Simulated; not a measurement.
# BFH₅NOSi: a spread of methods and bases, part 2 of 2

Gaussian basis; the settings change from run to run. The steps go on from the part before.

## (6) PBE0/6-31++G**

This run has atoms shaken by 0.15 Å.

File in.yaml:

```yaml
crystal:
  periodic: [false, false, false]
  atoms:
    - {symbol: N, position_ang: [-1.287874, 0.746150, 1.042371]}
    - {symbol: B, position_ang: [-0.285562, 0.770093, -0.109556]}
    - {symbol: F, position_ang: [-0.917511, 2.147199, -0.400023]}
    - {symbol: O, position_ang: [0.325084, 0.413072, -1.006533]}
    - {symbol: Si, position_ang: [0.840959, -1.154576, -0.711051]}
    - {symbol: H, position_ang: [-1.034977, 0.093575, 1.374393]}
    - {symbol: H, position_ang: [-1.350034, 1.365693, 1.394159]}
    - {symbol: H, position_ang: [0.255543, -2.095041, -1.901915]}
    - {symbol: H, position_ang: [0.380802, -1.999542, 0.694739]}
    - {symbol: H, position_ang: [2.597144, -1.124658, -0.779422]}
basis:
  gaussian: {orbitals: "6-31++G**"}
hamiltonian: {xc: {name: PBE0}}
```

On the command line:

```
$ dft run in.yaml --threads 4 --pin off --events-out ev --progress --plain --max-ram 10444MiB
```

The program printed:

```text
Functional definition: PBE0
  name "PBE0"
  cite "Adamo & Barone, J. Chem. Phys. 110, 6158 (1999) doi:10.1063/1.478522"
  cite "Perdew, Burke & Ernzerhof, Phys. Rev. Lett. 77, 3865 (1996) doi:10.1103/PhysRevLett.77.3865"
  parent pbe
  parameter a = 0.25
  parameter kappa = 0.804
  parameter beta = 0.06672455060314922
  exchange = (1 - a)*pbe_x(kappa = kappa, mu = beta*pi^2/3) + a*exact_x
  correlation = pbe_c(beta = beta)
1238 factors; their error is unknown
mean field evaluation 1: about -14857.9792 eV, gradient 8.7e1 eV
mean field evaluation 2: about -14799.8510 eV, gradient 1.4e2 eV
mean field evaluation 4: about -14871.0151 eV, gradient 1.5e1 eV
mean field evaluation 8: about -14871.5067 eV, gradient 1.6e-1 eV
mean field evaluation 16: about -14871.5584 eV, gradient 4.3e-4 eV
mean field -14871.55837532 eV, -546.5196899886 hartree, gradient 1.6e-5 eV, S^2 0.000000; 0 other end points of the search recorded, 0 dependent functions left out
reference -14871.55844370 eV, -546.5196925018 hartree; 24, 24 occupied and 105, 105 virtual orbitals, 1238 factors
Total energy: -14871.55844370 eV, -546.5196925018 hartree
```

Wall time 1.1 s (4 threads of Arm Neoverse V2, shared host).

## (7) B2GP-PLYP/cc-pVDZ

Set apart from the defaults: atoms shaken by 0.15 Å.

File in.yaml:

```yaml
crystal:
  periodic: [false, false, false]
  atoms:
    - {symbol: N, position_ang: [-0.929094, 0.538293, 1.031442]}
    - {symbol: B, position_ang: [-0.600790, 1.325386, -0.158463]}
    - {symbol: F, position_ang: [-0.786043, 2.234377, -0.547598]}
    - {symbol: O, position_ang: [0.300590, 0.336866, -0.864402]}
    - {symbol: Si, position_ang: [1.107934, -1.154319, -0.519295]}
    - {symbol: H, position_ang: [-0.867116, 0.162156, 1.304480]}
    - {symbol: H, position_ang: [-1.553013, 1.648946, 1.570621]}
    - {symbol: H, position_ang: [0.613013, -1.921693, -1.751117]}
    - {symbol: H, position_ang: [0.530747, -1.874747, 0.712796]}
    - {symbol: H, position_ang: [2.453744, -0.953745, -0.629578]}
basis:
  gaussian: {orbitals: cc-pVDZ}
hamiltonian: {xc: {name: B2GP-PLYP}}
output: {forces: true}
```

Launched as before.

The program printed, cut to the lines that bear on the results:

```text
Functional definition: B2GP-PLYP
  name "B2GP-PLYP"
  cite "Karton, Tarnopolsky, Lamère, Schatz & Martin, J. Phys. Chem. A 112, 12868 (2008) doi:10.1021/jp801805p"
  cite "Becke, Phys. Rev. A 38, 3098 (1988) doi:10.1103/PhysRevA.38.3098"
  cite "Lee, Yang & Parr, Phys. Rev. B 37, 785 (1988) doi:10.1103/PhysRevB.37.785"
[...]
921 factors; integrals over basis functions are off by at most 1.1e-3 eV
[...]
mean field -14836.05048589 eV, -545.2147991204 hartree, gradient 1.9e-6 eV, S^2 0.000000; 0 other end points of the search recorded, 0 dependent functions left out
9 core orbitals not correlated: weight in the atoms' cores, before any rotation towards them, 1.000 or more for the frozen orbitals, at most 0.000 for the correlated occupied ones
reference -14836.05061030 eV, -545.2148036924 hartree; 15, 15 occupied and 75, 75 virtual orbitals, 921 factors
[...]
Atom 0 at    -0.929094     0.538293     1.031442 Å, force   -32.792390   182.639016  -125.021018 eV/Å
Atom 1 at    -0.600790     1.325386    -0.158463 Å, force    10.835439   -42.896869    15.729591 eV/Å
Atom 2 at    -0.786043     2.234377    -0.547598 Å, force    -8.219518    36.638770   -14.816112 eV/Å
Atom 3 at     0.300590     0.336866    -0.864402 Å, force     0.289383     0.930520    -0.094399 eV/Å
Atom 4 at     1.107934    -1.154319    -0.519295 Å, force    -5.006780     0.569003    -1.412187 eV/Å
Atom 5 at    -0.867116     0.162156     1.304480 Å, force    28.789413  -173.236352   125.759444 eV/Å
Atom 6 at    -1.553013     1.648946     1.570621 Å, force     2.028010    -5.185004    -0.727981 eV/Å
Atom 7 at     0.613013    -1.921693    -1.751117 Å, force     0.545607    -0.174390     0.708536 eV/Å
Atom 8 at     0.530747    -1.874747     0.712796 Å, force     0.665859     0.471408    -0.415533 eV/Å
Atom 9 at     2.453744    -0.953745    -0.629578 Å, force     2.864977     0.243898     0.289660 eV/Å
Dipole moment:    -0.108001     0.323599     0.355564 e Å
```

Run time: 2.7 s. Hardware: 4 threads of Arm Neoverse V2, shared host.

Largest force 223.747 eV/Å, dipole 2.37 D.

## (8) B2GP-PLYP/6-31G*

Set apart from the defaults: charge -1, multiplicity 2, atoms shaken by 0.08 Å.

File in.yaml:

```yaml
crystal:
  periodic: [false, false, false]
  atoms:
    - {symbol: N, position_ang: [-1.020693, 0.867335, 1.290344]}
    - {symbol: B, position_ang: [-0.387236, 1.064345, -0.271401]}
    - {symbol: F, position_ang: [-0.717518, 2.296964, -0.681967]}
    - {symbol: O, position_ang: [0.244708, 0.364897, -0.982536]}
    - {symbol: Si, position_ang: [0.914241, -1.235315, -0.732151]}
    - {symbol: H, position_ang: [-0.831049, -0.118014, 1.516967]}
    - {symbol: H, position_ang: [-1.699148, 1.265822, 1.628864]}
    - {symbol: H, position_ang: [0.598841, -2.174727, -1.864893]}
    - {symbol: H, position_ang: [0.550172, -1.733618, 0.576763]}
    - {symbol: H, position_ang: [2.503934, -0.906182, -0.807393]}
basis:
  gaussian: {orbitals: "6-31G*"}
total_charge: -1
magnetization: {spin_polarized: true, initial_magnetization: 1}
hamiltonian: {xc: {name: B2GP-PLYP}}
output: {forces: true}
```

Same command.

The program printed, cut to the lines that bear on the results:

```text
Functional definition: B2GP-PLYP
  name "B2GP-PLYP"
  cite "Karton, Tarnopolsky, Lamère, Schatz & Martin, J. Phys. Chem. A 112, 12868 (2008) doi:10.1021/jp801805p"
  cite "Becke, Phys. Rev. A 38, 3098 (1988) doi:10.1103/PhysRevA.38.3098"
  cite "Lee, Yang & Parr, Phys. Rev. B 37, 785 (1988) doi:10.1103/PhysRevB.37.785"
[...]
851 factors; integrals over basis functions are off by at most 8.8e-4 eV
[...]
mean field -14868.31046021 eV, -546.4003313100 hartree, gradient 4.3e-6 eV, S^2 0.754294; 2 other end points of the search recorded, 0 dependent functions left out
9 core orbitals not correlated: weight in the atoms' cores, before any rotation towards them, 1.000 or more for the frozen orbitals, at most 0.000 for the correlated occupied ones
reference -14868.31057472 eV, -546.4003355182 hartree; 16, 15 occupied and 64, 65 virtual orbitals, 851 factors
[...]
Atom 0 at    -1.020693     0.867335     1.290344 Å, force    12.452174    -6.742043    -8.472478 eV/Å
Atom 1 at    -0.387236     1.064345    -0.271401 Å, force    -7.630814     6.447489     9.807766 eV/Å
Atom 2 at    -0.717518     2.296964    -0.681967 Å, force    -0.590359     1.592842    -0.336897 eV/Å
Atom 3 at     0.244708     0.364897    -0.982536 Å, force     5.819221    -6.187177    -5.782235 eV/Å
Atom 4 at     0.914241    -1.235315    -0.732151 Å, force     2.471554    -1.542862    -0.946061 eV/Å
Atom 5 at    -0.831049    -0.118014     1.516967 Å, force    -0.790850     0.897497     0.378077 eV/Å
Atom 6 at    -1.699148     1.265822     1.628864 Å, force    -9.514571     5.354395     4.324216 eV/Å
Atom 7 at     0.598841    -2.174727    -1.864893 Å, force    -0.103976     0.330212     0.383173 eV/Å
Atom 8 at     0.550172    -1.733618     0.576763 Å, force    -0.279721    -0.265696     0.596008 eV/Å
Atom 9 at     2.503934    -0.906182    -0.807393 Å, force    -1.832658     0.115344     0.048430 eV/Å
Dipole moment:    -0.682595     0.656225     0.284759 e Å
```

Run time: 4.5 s. Hardware: 4 threads of Arm Neoverse V2, shared host.

Largest force 16.501 eV/Å, ⟨S²⟩ 0.754.

## (9) RPA/cc-pVTZ-DK

Options: atoms shaken by 0.15 Å, high accuracy.

File in.yaml:

```yaml
crystal:
  periodic: [false, false, false]
  atoms:
    - {symbol: N, position_ang: [-1.186179, 1.160399, 1.026644]}
    - {symbol: B, position_ang: [-0.582644, 1.106973, -0.404504]}
    - {symbol: F, position_ang: [-0.891910, 2.226063, -0.649363]}
    - {symbol: O, position_ang: [0.387125, 0.144575, -0.968840]}
    - {symbol: Si, position_ang: [1.120192, -1.048340, -0.756446]}
    - {symbol: H, position_ang: [-0.583975, -0.317500, 1.681167]}
    - {symbol: H, position_ang: [-1.772097, 1.430164, 1.561529]}
    - {symbol: H, position_ang: [0.533466, -2.276362, -1.459030]}
    - {symbol: H, position_ang: [0.406227, -1.696676, 0.661969]}
    - {symbol: H, position_ang: [2.410480, -0.822496, -0.803639]}
basis:
  gaussian: {orbitals: cc-pVTZ-DK}
hamiltonian: {xc: {name: PBE}}
correlation: {method: rpa}
accuracy: high
```

Same command.

The program printed, cut to the lines that bear on the results:

```text
Functional definition: PBE
  name "PBE"
  cite "Perdew, Burke & Ernzerhof, Phys. Rev. Lett. 77, 3865 (1996) doi:10.1103/PhysRevLett.77.3865"
  parent pbe
[...]
4001 factors; integrals over basis functions are off by at most 2.0e-8 eV
[...]
mean field -14897.84739885 eV, -547.4857937840 hartree, gradient 7.9e-8 eV, S^2 0.000000; 0 other end points of the search recorded, 0 dependent functions left out
9 core orbitals not correlated: weight in the atoms' cores, before any rotation towards them, 1.000 or more for the frozen orbitals, at most 0.000 for the correlated occupied ones
reference -14855.82086492 eV, -545.9413471489 hartree; 15, 15 occupied and 200, 200 virtual orbitals, 4001 factors
Total energy: -14896.85128175 eV, -547.4491871557 hartree
Relativity: scalar
```

Run time: 17 s. Hardware: 4 threads of Arm Neoverse V2, shared host; peak memory 1.8 GiB.

## (10) PBE0/def2-SVP

This run has charge -1, multiplicity 2, restricted open-shell orbitals, atoms shaken by 0.08 Å.

File in.yaml:

```yaml
crystal:
  periodic: [false, false, false]
  atoms:
    - {symbol: N, position_ang: [-0.912016, 0.858397, 1.041206]}
    - {symbol: B, position_ang: [-0.493993, 1.146407, -0.168284]}
    - {symbol: F, position_ang: [-0.672734, 2.374851, -0.630962]}
    - {symbol: O, position_ang: [0.307273, 0.378193, -0.859978]}
    - {symbol: Si, position_ang: [0.915523, -1.119243, -0.727802]}
    - {symbol: H, position_ang: [-0.784123, 0.007599, 1.553223]}
    - {symbol: H, position_ang: [-1.744186, 1.408398, 1.621098]}
    - {symbol: H, position_ang: [0.499001, -2.224123, -1.700987]}
    - {symbol: H, position_ang: [0.412965, -1.725414, 0.495644]}
    - {symbol: H, position_ang: [2.535298, -1.104305, -0.912966]}
basis:
  gaussian: {orbitals: def2-SVP}
total_charge: -1
magnetization: {spin_polarized: false, initial_magnetization: 1}
hamiltonian: {xc: {name: PBE0}}
output: {forces: true}
```

Same command.

The program printed, cut to the lines that bear on the results:

```text
Functional definition: PBE0
  name "PBE0"
  cite "Adamo & Barone, J. Chem. Phys. 110, 6158 (1999) doi:10.1063/1.478522"
  cite "Perdew, Burke & Ernzerhof, Phys. Rev. Lett. 77, 3865 (1996) doi:10.1103/PhysRevLett.77.3865"
  parent pbe
[...]
963 factors; integrals over basis functions are off by at most 1.2e-3 eV
[...]
mean field -14872.38889640 eV, -546.5502110756 hartree, gradient 4.2e-5 eV, S^2 0.750000; 5 other end points of the search recorded, 0 dependent functions left out
[...]
reference -14872.38892776 eV, -546.5502122277 hartree; 25, 24 occupied and 74, 75 virtual orbitals, 963 factors
Total energy: -14872.38892776 eV, -546.5502122277 hartree
Atom 0 at    -0.912016     0.858397     1.041206 Å, force    -4.423399     0.625185     6.418244 eV/Å
Atom 1 at    -0.493993     1.146407    -0.168284 Å, force     1.067330     1.568742    -1.461221 eV/Å
Atom 2 at    -0.672734     2.374851    -0.630962 Å, force    -0.770776     1.624296    -0.980874 eV/Å
Atom 3 at     0.307273     0.378193    -0.859978 Å, force     1.545214    -0.006215    -2.230905 eV/Å
Atom 4 at     0.915523    -1.119243    -0.727802 Å, force     2.301036    -3.123779    -1.519783 eV/Å
Atom 5 at    -0.784123     0.007599     1.553223 Å, force     0.316407    -0.920441    -0.210845 eV/Å
Atom 6 at    -1.744186     1.408398     1.621098 Å, force     1.741180    -0.666683    -1.438445 eV/Å
Atom 7 at     0.499001    -2.224123    -1.700987 Å, force     0.127280     0.391755    -0.013490 eV/Å
Atom 8 at     0.412965    -1.725414     0.495644 Å, force    -0.311078    -0.003114     1.256819 eV/Å
Atom 9 at     2.535298    -1.104305    -0.912966 Å, force    -1.593194     0.510255     0.180498 eV/Å
Dipole moment:    -0.196195     0.274358     0.139177 e Å
```

Wall time 3.1 s (4 threads of Arm Neoverse V2, shared host).

Largest force 7.820 eV/Å.

## (11) The runs in one table

```
             level  charge  multiplicity  geometry  functions  energy (eV)   time
r2SCANh/cc-pVTZ-DK       0             1    shaken        224   -14914.233   12 s
      revPBE/6-31G       0             1   relaxed         59   -14886.888  0.6 s
    revPBE0/6-31G*      -1             2    scaled         89   -14884.304  4.5 s
 wB97X-V/6-31++G**       0             3    shaken        129   -14883.963   13 s
    PBE0/6-31++G**       0             1    shaken        129   -14871.558  1.1 s
 B2GP-PLYP/cc-pVDZ       0             1    shaken         99   -14844.110  2.7 s
  B2GP-PLYP/6-31G*      -1             2    shaken         89   -14875.886  4.5 s
    RPA/cc-pVTZ-DK       0             1    shaken        224   -14896.851   17 s
     PBE0/def2-SVP      -1             2    shaken         99   -14872.389  3.1 s
```

## (12) What came out

The summary covers parts 1 to 2.

| quantity | value |
| --- | --- |
| runs | 9 |
| quickest | revPBE/6-31G, 0.6 s |
| slowest | RPA/cc-pVTZ-DK, 17 s |

**Reading.** The runs differ in state or geometry as well as level, so their energies can't be set against each other. RPA/cc-pVTZ-DK took 28 times as long as revPBE/6-31G. The jobs differ in tasks and options as well as level. At the PBE0-D4/def2-TZVP geometry and in the same state, the sound runs without point charges leave forces up to 2.59 eV/Å (revPBE/6-31G), against 223.7 eV/Å where the atoms were moved.
